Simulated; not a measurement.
# SiC (Moissanite 3C): field gradients as cell or settings change

Aim: follow the field gradients at the nuclei of SiC (Moissanite 3C) through further changes. The cell is a COD entry. Its positions were relaxed in an earlier run. Planned: z stretched by -3 %, ions relaxed; z stretched by -2 %, ions relaxed; z stretched by -1 %, ions relaxed; z stretched by +1 %, ions relaxed.

Computed with an electronic-structure code (DFT, PBE, plane-wave PAW, default files, scalar-relativistic, frozen cores, unless a step's input says otherwise).

## Step 1: The system as given

Symmetry: F-43m, No. 216, cubic system. Conventional cell: a = 4.358 Å, b = 4.358 Å, c = 4.358 Å, α = 90.00°, β = 90.00°, γ = 90.00°. Around Si (site symmetry -43m) lie 4 C at 1.89 Å. C (site symmetry -43m) is surrounded by 4 Si at 1.89 Å.

Structure file:

```cif
data_structure
_symmetry_space_group_name_H-M 'P 1'
_symmetry_Int_Tables_number 1
_cell_length_a 3.0816
_cell_length_b 3.0816
_cell_length_c 3.0816
_cell_angle_alpha 60.000
_cell_angle_beta 60.000
_cell_angle_gamma 60.000
_cell_volume 20.69
loop_
_atom_site_label
_atom_site_type_symbol
_atom_site_fract_x
_atom_site_fract_y
_atom_site_fract_z
_atom_site_occupancy
Si1 Si 0.00000 0.00000 0.00000 1
C1 C 0.25000 0.25000 0.25000 1
```

The earlier run gave: gap on the mesh 1.40 eV, largest force 0.000 eV/Å, pressure 3.3 GPa.

Site by site (atoms counted from 1):

| site | atoms | first shell | V_zz (10²¹ V/m²) | η | C_Q (MHz) |
| --- | --- | --- | --- | --- | --- |
| Si | 1 | 4 C at 1.89 Å | 0.00 | – | – |
| C | 2 | 4 Si at 1.89 Å | 0.00 | – | – |

C_Q = eQV_zz/h, which is 24.18 MHz for Q = 1 b and V_zz = 10²¹ V/m²; η = (V_xx − V_yy)/V_zz. Quadrupole moments are those of Pyykkö's year-2017 table. A dash under C_Q marks elements without a common quadrupolar isotope.

## Step 2: Z stretched by -3 %, ions relaxed

Input file input.yaml:

```yaml
crystal:
  lattice:
    - [0.0, 2.179, 2.11363]
    - [2.179, 0.0, 2.11363]
    - [2.179, 2.179, 0.0]
  atoms:
    - { symbol: Si, position: [0.0, 0.0, 0.0] }
    - { symbol: C, position: [0.25, 0.25, 0.25] }
kpoints:
  mp_grid: { grid: [17, 17, 17] }
scf:
  occupations: { method: fermi_dirac, width: 0.02 }
hamiltonian:
  xc: pbe
  pseudopotentials: { kind: paw, frozen_core: stored }
output:
  forces: true
  stress: true
  populations: true
  efg: {}
  write_density: true
  write_potential: true
  elf: true
  volumetric_format: npy
relax:
  f_tol: 0.02
  max_steps: 60
```

Command:

```bash
dft run input.yaml --threads 1 --pin off --max-ram 3072MiB --backend cpu --events-out ev --progress --plain --runs-dir out
```

Output:

```text
Warning: output.stress: scf.convergence.dr2_threshold = 1e-7 eV (the SCF's general default) is looser than the 2e-10 eV advised for a printed stress (1e-10 eV for each atom of the cell: 2). What an SCF threshold leaves in a stress goes as its square root, and in the free energy as the threshold itself, and one threshold admits the most on a small cell: of the crystals measured, under no hybrid functional and no lock of the moments, on runs that ended without the residual-converged pass, on stresses that held no estimate of that error, the worst erred by over 100 MPa in a component at 1e-7 eV an atom and by under 5 at 1e-10. Every solve of this run answers to scf.convergence.dr2_threshold, and the tensor of one is reported: a single SCF on the reported geometry and on this run's grids (its basis.xc_grid and basis.ecutrho_ratio typed), with scf.convergence.dr2_threshold at 2e-10 eV or tighter, prints it and tightens no other solve. Else set scf.convergence.dr2_threshold to 2e-10 eV or tighter. The threshold is an SCF's pass mark: one that does not reach it within its budget of iterations ends unconverged, or closes short of it on a stop that the run arms, and scf.convergence.dr2_threshold's page says what that costs each kind of run
Warning: RAYON_NUM_THREADS=1 ignored (pool sized by the plan → 1); use --threads N
Engine: dft, x86_64-unknown-linux-gnu
Pseudopotentials: kind: paw
Pseudopotential: Si, paw, valence charge 4, recommended cutoff 420 eV (normal), Si.paw
Pseudopotential: C, paw, valence charge 4, recommended cutoff 420 eV (normal), C.paw
Functional definition: PBE
  parameter kappa = 0.804
  parameter beta = 0.06672455060314922
  exchange = pbe_x(kappa = kappa, mu = beta*pi^2/3)
  correlation = pbe_c(beta = beta)
Crystal: 2 atoms, lattice volume = 20.071 Å³
Basis set: ecut = 420 eV, 395 PW (Γ), exchange–correlation on 48×48×48 points (8 copies of the dense FFT grid, shifted against one another)
Bands: 8, of which v1, the nominal top of the filled ones, is band 4 counted from 1 (3 counted from 0)
Symmetry: 8 space group operations
Space group: I-4m2 (ITA 119), of the structure as read, at distance tolerance 2.7e-5 Å
k-points: 405 of 4913 (time reversal used)
Non-local potential: Si, projectors of the file, l = 0: 2, l = 1: 2, l = 2: 2
Non-local potential: C, projectors of the file, l = 0: 2, l = 1: 2, l = 2: 1
PAW form: soft (Blöchl's): semilocal exchange-correlation on the pseudo side does not see the compensation charge
PAW one-centre angular grid: Si, 110 points (default); XC on 64 Gauss nodes
PAW one-centre angular grid: C, 110 points (default); XC on 64 Gauss nodes
Initial density: superposition of atomic densities (neutral atoms: chi_scale 0, normalization atom), corrected by the library's trained network
Initial wavefunctions: pseudopotential atomic-orbital guess
Functional: x = pbe(κ = 0.804, μ = 0.2195149727645171), c = pbe(β = 0.06672455060314922)
SCF iter   1: F=—  HF=-887.121085 eV  |F-HF|=—  |Δ(HF+E_count)|=         —  Δρ=2.07e-3  dr2=7.68e-4  ethr=1.77e-3  ⟨swp⟩=6.1  Hψ=27478  notcnv=0
preconditioner: auto → none  [insulator: Δε(μ)=1.044 eV  Ē_g=14.315 eV  σ=0.020 eV  W_gap=1.00  n_scr=0 (ndim 8)  ℏωp=23.4 eV  f_vac=0.000  D(μ)=0.00/eV (n_scr^D=0)  ε∞_Penn≈3.7]
SCF iter   2: F=—  HF=-887.121134 eV  |F-HF|=—  |Δ(HF+E_count)|=   4.98e-5  Δρ=7.92e-4  dr2=6.76e-5  ethr=9.60e-6  ⟨swp⟩=2.3  Hψ=8886  notcnv=0
SCF iter   3: F=—  HF=-887.121157 eV  |F-HF|=—  |Δ(HF+E_count)|=   2.26e-5  Δρ=3.67e-4  dr2=7.38e-6  ethr=8.45e-7  ⟨swp⟩=2.6  Hψ=4842  notcnv=0
SCF iter   4: F=—  HF=-887.121179 eV  |F-HF|=—  |Δ(HF+E_count)|=   2.19e-5  Δρ=5.25e-5  dr2=2.81e-7  ethr=9.23e-8  ⟨swp⟩=2.2  Hψ=4678  notcnv=0
iter 5 did not close the SCF: its close was put off for the readings that it lacked (scf_convergence_deferred on its scf_iter line)
SCF iter   5: F=-887.121179 eV  HF=-887.121179 eV  |F-HF|=5.01e-10  |Δ(HF+E_count)|=   4.63e-7  Δρ=4.17e-6  dr2=3.30e-9  ethr=3.52e-9  ⟨swp⟩=2.0  Hψ=4852  notcnv=0
SCF iter   6: F=-887.121179 eV  HF=-887.121179 eV  |F-HF|=2.73e-11  |Δ(HF+E_count)|=  7.88e-10  Δρ=7.91e-7  dr2=1.26e-10  ethr=4.12e-11  ⟨swp⟩=4.4  Hψ=15152  notcnv=0
SCF 1 converged in 6 iterations: F = -887.121179 eV  dr2 = 1.26e-10
relax step   1: F+E_penalty+E_count = -887.12117935 eV  Δ(F+E_penalty+E_count) = +0.000e0 eV  max|allowed force component| = 1.943e-16 eV/Å  Δτ_max = 0.0000 Å  (6 SCF iters, accepted)
NSCF: frozen V_eff on 405 k-points
the band table was solved once a step of the walk had ended and its energy, with any forces and stress, was formed, with the checks that follow a solve (25514 applications of the Hamiltonian). They found nothing against the state; the energy, forces and stress were not computed again (output.eigenvalues in the input reference)
SCF converged after 6 iterations
Free energy (F): -887.121179 eV
Harris-Foulkes:  -887.121179 eV  (|F-HF|=2.73e-11)
Internal energy: -887.121179 eV  (E = F + TS)
E sigma→0 (E₀):  -887.121179 eV
Fermi energy:    10.528584 eV
--- Per-component energies (eV) ---
  E_band       = 31.183087
  E_kinetic    = 137.383252
  E_local      = -102.465130  (includes V_loc(G=0)·N_el)
  E_nonlocal   = 52.241111
  E_hartree    = 31.732504
  E_xc         = -106.047750
  E_vxc        = -110.078175  (∫ρ·V_xc dr)
  E_paw        = -612.234457  (= ΣΔE_a)
  E_vpaw       = -9.362902  (= ΣTr[D̂ρ^β])
  E_aug_tail   = 0.000014  (compensation charges beyond the density's cutoff)
  E_ewald      = -287.730724
  E_smearing   = -0.000000  (= −TS)
  E_closure    = 0.000000  (closes the sum)
  Σ components = -887.121179   (vs F -887.121179, Δ=0.00e0)
--- Forces (eV/Å), atoms counted from 1 ---
  atom   1  Si     0.00000000    -0.00000000    -0.00000000
  atom   2  C     -0.00000000    -0.00000000    -0.00000000
  max |Σ_I F_I| component: 1.11e-16 eV/Å
--- Stress (GPa, compression-positive) ---
        8.028074       0.000000       0.000000
       -0.000000       8.028074       0.000000
        0.000000       0.000000      15.344741
  P = ⅓ Tr σ = 10.4670 GPa (104.670 kbar)
--- PAW observables at the nuclei: V_zz in 10²¹ V/m², potentials from the cell's mean, atoms counted from 1 ---
  atom   1  Si V_zz =    +0.344481   η = 0.0000   by run symmetry: allowed
            electrostatic potential = -1362.754641 V   contact ρ = none
  atom   2  C  V_zz =    -0.211379   η = 0.0000   by run symmetry: allowed
            electrostatic potential = -419.265996 V   contact ρ = none
--- Band table (eV; the first three rows and the last of 405) ---
  k-point 0: bands = ["-5.7766", "9.8049", "9.8049", "10.0038", "16.4337", "17.3434", "17.4235", "17.4235"]
  k-point 1: bands = ["-5.7072", "9.4732", "9.7510", "9.9123", "16.5820", "17.3892", "17.5124", "17.5323"]
  k-point 2: bands = ["-5.4998", "8.5212", "9.6042", "9.7795", "16.6286", "17.6654", "17.7220", "17.9368"]
  k-point 404: bands = ["-0.4359", "2.2691", "6.1291", "6.4387", "11.2311", "14.1628", "23.9774", "24.0449"]
--- Relaxed structure (1 steps of the walk, 1 accepted, 0 SCFs on fresh bases) ---
  F+E_penalty+E_count = -887.12117935 eV   max|allowed force component| = 1.943e-16 eV/Å
  atoms:
    - { symbol: Si, position: [0.0, 0.0, 0.0] }
    - { symbol: C, position: [0.24999999999999997, 0.24999999999999997, 0.25] }
--- Löwdin populations: 2 sites ---
  site symbol       q [e]
     0     Si      2.9252
     1      C      4.9966
  spilling = 0.009778 (of n_electrons = 8.000000)
```

Run time: 24 s. Hardware: 1 thread of Intel Xeon at 2.50GHz (Skylake/Cascade Lake), shared host; peak memory 0.44 GiB.

No atom moved: the forces were under the tolerance from the start.

The run ends with gap on the mesh 1.06 eV, largest force 0.000 eV/Å, pressure 10.5 GPa.

Site by site (atoms counted from 1):

| site | atoms | first shell | V_zz (10²¹ V/m²) | η | C_Q (MHz) |
| --- | --- | --- | --- | --- | --- |
| Si | 1 | 4 C at 1.87 Å | 0.34 | 0.00 | – |
| C | 2 | 4 Si at 1.87 Å | -0.21 | 0.00 | – |

Direction of the V_zz axis (Cartesian unit vector):

| site | atom | x | y | z |
| --- | --- | --- | --- | --- |
| Si | 1 | 0.00 | 0.00 | 1.00 |
| C | 2 | 0.00 | 0.00 | 1.00 |

The maps below are laid out on this run's own conventional cell (a, b, c = 3.082, 3.082, 4.227 Å).

Density in a lattice plane of the grid's cell (edges 3.08 and 4.23 Å, at 0.000 of the third edge), which holds Si and C.

Ten even steps from ' ' (0.05 e/Å³) to '@' (1.83 e/Å³):
```
    ..::----------------------::..  
  ..::----==++++++**++++++==----::..
....::--==++**%%%%%%%%%%**++==--::..
....::--==**##@@@@@@@@@@##**==--::..
......::--++##@@@@@@@@@@##++--::....
    ....::==**%%@@@@@@%%**==::....  
      ..::--==**%%%%%%**==--::..    
        ..::--==++**++==--::..      
          ....::------::....        
            ..............          
                                    
                                    
                                    
                                    
......                          ....
........                      ......
..........                  ........
    ........              ........  
      ............  ............    
      ..::::::::......::::::::..    
```
Columns run along the first of these edges and rows up along the second, over one cell in 18 and 20 even steps from the bottom left corner. Atoms in the plane (fractional): Si at (0.00, 0.00), C at (0.50, 0.75).

ELF in the same plane.

Values, 12 rows by 8 columns:
```
0.17 0.56 0.91 0.87 0.77 0.87 0.91 0.56
0.31 0.79 0.92 0.77 0.37 0.77 0.92 0.79
0.34 0.66 0.82 0.49 0.01 0.49 0.82 0.66
0.14 0.37 0.66 0.60 0.37 0.60 0.66 0.37
0.04 0.13 0.47 0.71 0.77 0.71 0.47 0.13
0.02 0.04 0.20 0.53 0.66 0.53 0.20 0.04
0.04 0.04 0.07 0.19 0.29 0.19 0.07 0.04
0.14 0.12 0.07 0.06 0.08 0.06 0.07 0.12
0.33 0.28 0.16 0.06 0.04 0.06 0.16 0.28
0.31 0.30 0.24 0.12 0.08 0.12 0.24 0.30
0.16 0.12 0.29 0.34 0.29 0.34 0.29 0.12
0.50 0.18 0.67 0.74 0.66 0.74 0.67 0.18
```
Columns run along the first of these edges and rows up along the second, over one cell in 8 and 12 even steps from the bottom left corner. Atoms in the plane (fractional): Si at (0.00, 0.00), C at (0.50, 0.75).

Both are smooth fields of the valence electrons: close to the nuclei they are not physical.

Maxima of ELF outside the ion cores: 0.93 on the C–Si line, 0.9 Å from C.

(Continued in part 2 of 2.)
